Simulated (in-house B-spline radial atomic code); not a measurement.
**Mt³⁴⁺: excited configurations**

How much energy does it take to promote electrons of Mt³⁴⁺ to other shells? Each configuration is solved by itself and compared with the reference.

Program: in-house B-spline radial atomic code version 1. Level of theory: Dirac-Hartree-Fock, average of configuration, Fermi nucleus, basis-set limit. These are calculated values, not measurements, unless marked.

### 1 What is computed

| Quantity | Value |
| --- | --- |
| element | meitnerium (Z = 109) |
| charge | +34 |
| electrons | 75 |
| configuration | [Xe] 4f14 5d7 |
| Hamiltonian | Dirac-Coulomb |
| nucleus | Fermi, rms radius 6.020 fm |

The outer shells:

[Xe] 4f14 5d7
```
[Xe] core
4f [↑↓][↑↓][↑↓][↑↓][↑↓][↑↓][↑↓]
5d [↑↓][↑↓][↑ ][↑ ][↑ ]
```

The boxes draw the filling by Hund's rule, which heavy ions in jj coupling don't follow; these runs average over all states of the configuration.

Settings of the run:

```ini
Z = 109
electrons = 75.0
configuration = [Xe] 4f14 5d7
hamiltonian = dirac
method = hf
spin_polarised = False
nucleus = fermi
rms_radius = 6.019619753085271
mass_number = 277
atomic_mass = 277.153525
speed_of_light = 137.035999084
```

The reference is known from an earlier run: -43411.918142 hartree in all. Up to eight levels, counted from the top:

```
orbital  occupation  energy (eV)  <r> (bohr)
  4d5/2           6     -2432.12      0.2779
  4f5/2           6     -1951.38      0.2567
  4f7/2           8     -1919.64      0.2617
  5s1/2           2     -1670.93      0.4638
  5p1/2           2     -1559.43      0.4693
  5p3/2           4     -1355.29      0.5327
  5d3/2         2.8     -1188.66      0.5481
  5d5/2         4.2     -1155.61      0.5652
```

### 2 [Kr] 4d10 4f14 5s2 5p5 5d7 8f1

Settings: those of step 1 with these lines changed.

```diff
@@ -2,3 +2,3 @@
 electrons = 75.0
-configuration = [Xe] 4f14 5d7
+configuration = [Kr] 4d10 4f14 5s2 5p5 5d7 8f1
 hamiltonian = dirac
```

From the run's result record (rounded, not every field):

```text
{
  "status": "converged",
  "iterations": 9,
  "energy [hartree]": {"total": -43371.2249899, "kinetic": 60220.0760252, "nuclear": -115468.293593, "coulomb": 12468.8482695, "exact_exchange": -591.855691038},
  "breit [hartree]": {"gaunt": 79.28609, "retardation": -8.075127, "frequency_dependence": -2.257839},
  "qed [hartree]": {"self_energy": 74.93172, "uehling": -25.33295, "wichmann_kroll": 1.575102},
  "recoil [hartree]": 0.04335963,
  "total_with_corrections [hartree]": -43251.054635,
  "orbitals [hartree, bohr; first row names the columns]": [
    ["name", "occ", "eps", "<r>"],
    ["1s1/2", 2.0, -6611.6587, 0.010342],
    ["2s1/2", 2.0, -1366.0983, 0.042437],
    ["2p1/2", 2.0, -1327.5313, 0.033252],
    ["2p3/2", 4.0, -985.64825, 0.046066],
    ["3s1/2", 2.0, -396.23081, 0.11192],
    ["3p1/2", 2.0, -378.09165, 0.10386],
    ["3p3/2", 4.0, -295.18901, 0.12653],
    ["3d3/2", 4.0, -267.4553, 0.10814],
    ["3d5/2", 6.0, -252.87889, 0.11441],
    ["4s1/2", 2.0, -140.84188, 0.23947],
    ["4p1/2", 2.0, -132.10601, 0.23546],
    ["4p3/2", 4.0, -108.2074, 0.27549],
    ["4d3/2", 4.0, -94.696325, 0.26674],
    ["4d5/2", 6.0, -90.670991, 0.27757],
    ["4f5/2", 6.0, -73.023048, 0.25626],
    ["4f7/2", 8.0, -71.854245, 0.26126],
    ["5s1/2", 2.0, -62.365396, 0.46215],
    ["5p1/2", 1.6667, -58.367793, 0.46732],
    ["5p3/2", 3.3333, -50.802982, 0.52978],
    ["5d3/2", 2.8, -44.617998, 0.54505],
    ["5d5/2", 4.2, -43.381731, 0.56175],
    ["8f5/2", 0.42857, -11.60185, 2.1018],
    ["8f7/2", 0.57143, -11.547795, 2.1123]
  ],
  "sum_r [bohr^k]": {"-1": 1060.014, "1": 20.28724, "2": 12.18286},
  "energy_minus_base [hartree]": 40.6931526,
  "energy_minus_base_with_corrections [hartree]": 40.6043766
}
```

Wall time 2.4 s (1 thread, shared host).

energy_minus_base is the energy less that of the reference run.

Radial density 4πr²n(r) and radial functions P(r) = rR(r):

```
r (bohr)      4πr²n    5p3/2    5d5/2    8f7/2
 0.00140      86.17   0.0125   0.0001   0.0000
 0.00219      126.0   0.0272   0.0004   0.0000
 0.00345      167.3   0.0583   0.0014   0.0000
 0.00541      191.4   0.1189   0.0049   0.0000
 0.00850      182.7   0.2271   0.0161   0.0001
  0.0133      162.1   0.3854   0.0495   0.0007
  0.0210      185.8   0.5372   0.1411   0.0035
  0.0329      219.6   0.4774   0.3375   0.0151
  0.0517      183.8  -0.0391   0.6225   0.0563
  0.0811      213.1  -0.7037   0.6820   0.1645
   0.127      175.6  -0.3022  -0.0166   0.3266
   0.200      162.2   0.9762  -0.9633   0.2984
   0.314      107.0   0.1040  -0.1495  -0.2059
   0.493      48.48  -1.6692   1.5235  -0.3645
   0.774      10.74  -0.8605   1.0142   0.5237
    1.22     0.3126  -0.0618   0.1092  -0.4645
    1.91     0.1771  -0.0003   0.0011   0.4091
    3.00     0.2523   0.0000   0.0000   0.5070
    4.71  5.250e-05   0.0000   0.0000   0.0074
    7.39  2.799e-09   0.0000   0.0000   0.0001
```

On the record's full grid the radial density has clear maxima near r = 0.0054, 0.033, 0.10, 0.20, 2.4 bohr.

X-ray form factor of the spherical density:

```
sinθ/λ (1/Å)  f (electrons)
           0         75.000
         0.1         74.155
         0.2         72.098
         0.3         69.500
         0.4         66.436
         0.6         58.860
         0.8         51.025
           1         43.977
         1.4         33.455
         1.8         26.307
         2.5         18.190
           4         11.646
           6          7.021
```

### 3 [Xe] 4f13 5d7 6d1

Settings: those of step 2 with these lines changed.

```diff
@@ -2,3 +2,3 @@
 electrons = 75.0
-configuration = [Kr] 4d10 4f14 5s2 5p5 5d7 8f1
+configuration = [Xe] 4f13 5d7 6d1
 hamiltonian = dirac
```

From the record:

```text
{
  "status": "converged",
  "iterations": 9,
  "energy [hartree]": {"total": -43367.1743193, "kinetic": 60233.1208041, "nuclear": -115455.543753, "coulomb": 12445.0254898, "exact_exchange": -589.776859968},
  "breit [hartree]": {"gaunt": 79.37365, "retardation": -8.090062, "frequency_dependence": -2.26449},
  "qed [hartree]": {"self_energy": 74.96122, "uehling": -25.33854, "wichmann_kroll": 1.575515},
  "recoil [hartree]": 0.04337126,
  "total_with_corrections [hartree]": -43246.9136518,
  "orbitals [hartree, bohr; first row names the columns]": [
    ["name", "occ", "eps", "<r>"],
    ["1s1/2", 2.0, -6611.8636, 0.010342],
    ["2s1/2", 2.0, -1366.5409, 0.042441],
    ["2p1/2", 2.0, -1327.9256, 0.033255],
    ["2p3/2", 4.0, -986.12026, 0.046071],
    ["3s1/2", 2.0, -396.88837, 0.11192],
    ["3p1/2", 2.0, -378.7387, 0.10385],
    ["3p3/2", 4.0, -295.83415, 0.1265],
    ["3d3/2", 4.0, -268.07759, 0.10812],
    ["3d5/2", 6.0, -253.50701, 0.11438],
    ["4s1/2", 2.0, -141.22616, 0.23902],
    ["4p1/2", 2.0, -132.49583, 0.23479],
    ["4p3/2", 4.0, -108.46254, 0.27443],
    ["4d3/2", 4.0, -94.938274, 0.26589],
    ["4d5/2", 6.0, -90.88022, 0.27661],
    ["5s1/2", 2.0, -62.348771, 0.46066],
    ["5p1/2", 2.0, -58.235826, 0.4657],
    ["5p3/2", 4.0, -50.580255, 0.5282],
    ["4f5/2", 5.5714, -73.38554, 0.25489],
    ["4f7/2", 7.4286, -72.203106, 0.25981],
    ["5d3/2", 2.8, -44.430276, 0.54237],
    ["5d5/2", 4.2, -43.183545, 0.5592],
    ["6d3/2", 0.4, -26.339219, 0.93639],
    ["6d5/2", 0.6, -25.80488, 0.957]
  ],
  "sum_r [bohr^k]": {"-1": 1059.897, "1": 19.31282, "2": 8.34845},
  "energy_minus_base [hartree]": 44.7438232,
  "energy_minus_base_with_corrections [hartree]": 44.7453599
}
```

It took 1.9 s on 1 thread, shared host.

### 4 Run with [Xe] 4f14 5d6 9d1

Settings: those of step 3 with these lines changed.

```diff
@@ -2,3 +2,3 @@
 electrons = 75.0
-configuration = [Xe] 4f13 5d7 6d1
+configuration = [Xe] 4f14 5d6 9d1
 hamiltonian = dirac
```

From the record:

```text
{
  "status": "converged",
  "iterations": 9,
  "energy [hartree]": {"total": -43378.7878822, "kinetic": 60238.5592999, "nuclear": -115493.917562, "coulomb": 12469.7171116, "exact_exchange": -593.14673209},
  "breit [hartree]": {"gaunt": 79.34808, "retardation": -8.083032, "frequency_dependence": -2.262776},
  "qed [hartree]": {"self_energy": 74.94994, "uehling": -25.33658, "wichmann_kroll": 1.575393},
  "recoil [hartree]": 0.04333426,
  "total_with_corrections [hartree]": -43258.5535274,
  "orbitals [hartree, bohr; first row names the columns]": [
    ["name", "occ", "eps", "<r>"],
    ["1s1/2", 2.0, -6611.4888, 0.010342],
    ["2s1/2", 2.0, -1366.0582, 0.042438],
    ["2p1/2", 2.0, -1327.4742, 0.033252],
    ["2p3/2", 4.0, -985.61888, 0.046067],
    ["3s1/2", 2.0, -396.23336, 0.11192],
    ["3p1/2", 2.0, -378.09776, 0.10385],
    ["3p3/2", 4.0, -295.1945, 0.12652],
    ["3d3/2", 4.0, -267.45018, 0.10814],
    ["3d5/2", 6.0, -252.87423, 0.11441],
    ["4s1/2", 2.0, -140.85405, 0.23946],
    ["4p1/2", 2.0, -132.12135, 0.23528],
    ["4p3/2", 4.0, -108.22671, 0.27517],
    ["4d3/2", 4.0, -94.69206, 0.26683],
    ["4d5/2", 6.0, -90.666024, 0.27764],
    ["5s1/2", 2.0, -62.504469, 0.46237],
    ["5p1/2", 2.0, -58.380087, 0.46759],
    ["5p3/2", 4.0, -50.802526, 0.53036],
    ["4f5/2", 6.0, -73.022015, 0.25632],
    ["4f7/2", 8.0, -71.852277, 0.26132],
    ["5d3/2", 2.4, -44.716715, 0.54503],
    ["5d5/2", 3.6, -43.486589, 0.56182],
    ["9d3/2", 0.4, -9.8615074, 2.5902],
    ["9d5/2", 0.6, -9.7419734, 2.6228]
  ],
  "sum_r [bohr^k]": {"-1": 1060.249, "1": 20.74657, "2": 14.73773},
  "energy_minus_base [hartree]": 33.1302602,
  "energy_minus_base_with_corrections [hartree]": 33.1054843
}
```

Run time: 4.9 s. Hardware: 1 thread, shared host.

### 5 [Xe] 4f13 5d7 8g1

Settings: those of step 4 with these lines changed.

```diff
@@ -2,3 +2,3 @@
 electrons = 75.0
-configuration = [Xe] 4f14 5d6 9d1
+configuration = [Xe] 4f13 5d7 8g1
 hamiltonian = dirac
```

From the record:

```text
{
  "status": "converged",
  "iterations": 9,
  "energy [hartree]": {"total": -43351.5751328, "kinetic": 60217.2238267, "nuclear": -115378.598591, "coulomb": 12399.2670619, "exact_exchange": -589.467430186},
  "breit [hartree]": {"gaunt": 79.35577, "retardation": -8.086954, "frequency_dependence": -2.264531},
  "qed [hartree]": {"self_energy": 74.96207, "uehling": -25.33901, "wichmann_kroll": 1.575544},
  "recoil [hartree]": 0.04335771,
  "total_with_corrections [hartree]": -43231.3288871,
  "orbitals [hartree, bohr; first row names the columns]": [
    ["name", "occ", "eps", "<r>"],
    ["1s1/2", 2.0, -6612.5744, 0.010342],
    ["2s1/2", 2.0, -1367.2429, 0.042441],
    ["2p1/2", 2.0, -1328.6311, 0.033254],
    ["2p3/2", 4.0, -986.81924, 0.04607],
    ["3s1/2", 2.0, -397.5458, 0.11191],
    ["3p1/2", 2.0, -379.40057, 0.10384],
    ["3p3/2", 4.0, -296.48379, 0.12649],
    ["3d3/2", 4.0, -268.73652, 0.10811],
    ["3d5/2", 6.0, -254.16239, 0.11437],
    ["4s1/2", 2.0, -141.83232, 0.23898],
    ["4p1/2", 2.0, -133.10277, 0.23475],
    ["4p3/2", 4.0, -109.06004, 0.27436],
    ["4d3/2", 4.0, -95.536362, 0.26583],
    ["4d5/2", 6.0, -91.475585, 0.27654],
    ["5s1/2", 2.0, -62.897204, 0.46042],
    ["5p1/2", 2.0, -58.78149, 0.46544],
    ["5p3/2", 4.0, -51.11333, 0.52773],
    ["4f5/2", 5.5714, -73.989707, 0.25477],
    ["4f7/2", 7.4286, -72.805911, 0.25969],
    ["5d3/2", 2.8, -44.956803, 0.5418],
    ["5d5/2", 4.2, -43.706074, 0.55855],
    ["8g7/2", 0.44444, -10.423603, 2.2228],
    ["8g9/2", 0.55556, -10.410532, 2.2262]
  ],
  "sum_r [bohr^k]": {"-1": 1059.191, "1": 20.5787, "2": 12.95278},
  "energy_minus_base [hartree]": 60.3430097,
  "energy_minus_base_with_corrections [hartree]": 60.3301246
}
```

Wall time 2.5 s (1 thread, shared host).

### 6 Run with [Kr] 4d9 4f14 5s2 5p6 5d7 8g1

Settings: those of step 5 with these lines changed.

```diff
@@ -2,3 +2,3 @@
 electrons = 75.0
-configuration = [Xe] 4f13 5d7 8g1
+configuration = [Kr] 4d9 4f14 5s2 5p6 5d7 8g1
 hamiltonian = dirac
```

From the record:

```text
{
  "status": "converged",
  "iterations": 9,
  "energy [hartree]": {"total": -43331.6027841, "kinetic": 60192.3688166, "nuclear": -115335.491736, "coulomb": 12399.8711491, "exact_exchange": -588.351013852},
  "breit [hartree]": {"gaunt": 79.25174, "retardation": -8.070501, "frequency_dependence": -2.263252},
  "qed [hartree]": {"self_energy": 74.9584, "uehling": -25.3401, "wichmann_kroll": 1.57561},
  "recoil [hartree]": 0.04335193,
  "total_with_corrections [hartree]": -43211.4475342,
  "orbitals [hartree, bohr; first row names the columns]": [
    ["name", "occ", "eps", "<r>"],
    ["1s1/2", 2.0, -6612.979, 0.010342],
    ["2s1/2", 2.0, -1367.5217, 0.042436],
    ["2p1/2", 2.0, -1328.9513, 0.03325],
    ["2p3/2", 4.0, -987.0668, 0.046062],
    ["3s1/2", 2.0, -397.47366, 0.11189],
    ["3p1/2", 2.0, -379.35844, 0.10382],
    ["3p3/2", 4.0, -296.39692, 0.12646],
    ["3d3/2", 4.0, -268.69083, 0.10819],
    ["3d5/2", 6.0, -254.09827, 0.11446],
    ["4s1/2", 2.0, -141.68605, 0.23903],
    ["4p1/2", 2.0, -132.92916, 0.2348],
    ["4p3/2", 4.0, -108.91308, 0.27449],
    ["4d3/2", 3.6, -95.518942, 0.26548],
    ["4d5/2", 5.4, -91.466793, 0.27614],
    ["4f5/2", 6.0, -73.834466, 0.25501],
    ["4f7/2", 8.0, -72.654555, 0.25994],
    ["5s1/2", 2.0, -62.876344, 0.46056],
    ["5p1/2", 2.0, -58.761477, 0.4656],
    ["5p3/2", 4.0, -51.098227, 0.52786],
    ["5d3/2", 2.8, -44.936985, 0.54239],
    ["5d5/2", 4.2, -43.686598, 0.5592],
    ["8g7/2", 0.44444, -10.423155, 2.223],
    ["8g9/2", 0.55556, -10.410132, 2.2263]
  ],
  "sum_r [bohr^k]": {"-1": 1058.795, "1": 20.57116, "2": 12.95051},
  "energy_minus_base [hartree]": 80.3153584,
  "energy_minus_base_with_corrections [hartree]": 80.2114774
}
```

It took 2.5 s on 1 thread, shared host.

### 7 Energies above the reference

| net move | configuration | energy above the reference (eV) | with Breit, QED, recoil (eV) | largest <r> (bohr) |
| --- | --- | --- | --- | --- |
| 5d → 9d | [Xe] 4f14 5d6 9d1 | 901.52 | 900.85 | 2.62 |
| 5p → 8f | [Kr] 4d10 4f14 5s2 5p5 5d7 8f1 | 1107.32 | 1104.90 | 2.11 |
| 4f → 6d | [Xe] 4f13 5d7 6d1 | 1217.54 | 1217.58 | 0.957 |
| 4f → 8g | [Xe] 4f13 5d7 8g1 | 1642.02 | 1641.67 | 2.23 |
| 4d → 8g | [Kr] 4d9 4f14 5s2 5p6 5d7 8g1 | 2185.49 | 2182.67 | 2.23 |

Quantum defects of the promoted electron, δ = n − ζ/√(−2ε) with ζ = 35 and ε its orbital energy in hartree:

| promotion | δ |
| --- | --- |
| 5d → 9d | 1.090 |
| 5p → 8f | 0.724 |
| 4f → 6d | 1.148 |
| 4f → 8g | 0.332 |
| 4d → 8g | 0.332 |

The lowest of them is 5d → 9d at 901.52 eV and the highest 4d → 8g at 2185.49 eV. 3 of them lie more than 2 % above the ionisation threshold that Koopmans' theorem gives (1155.61 eV), where such states can decay by emitting an electron. Two partly filled shells share a symmetry and can mix in the average, which may lower the energy, for: 5d → 9d; 4f → 6d; 4d → 8g. These are averages over configurations, without correlation, not spectroscopic levels.
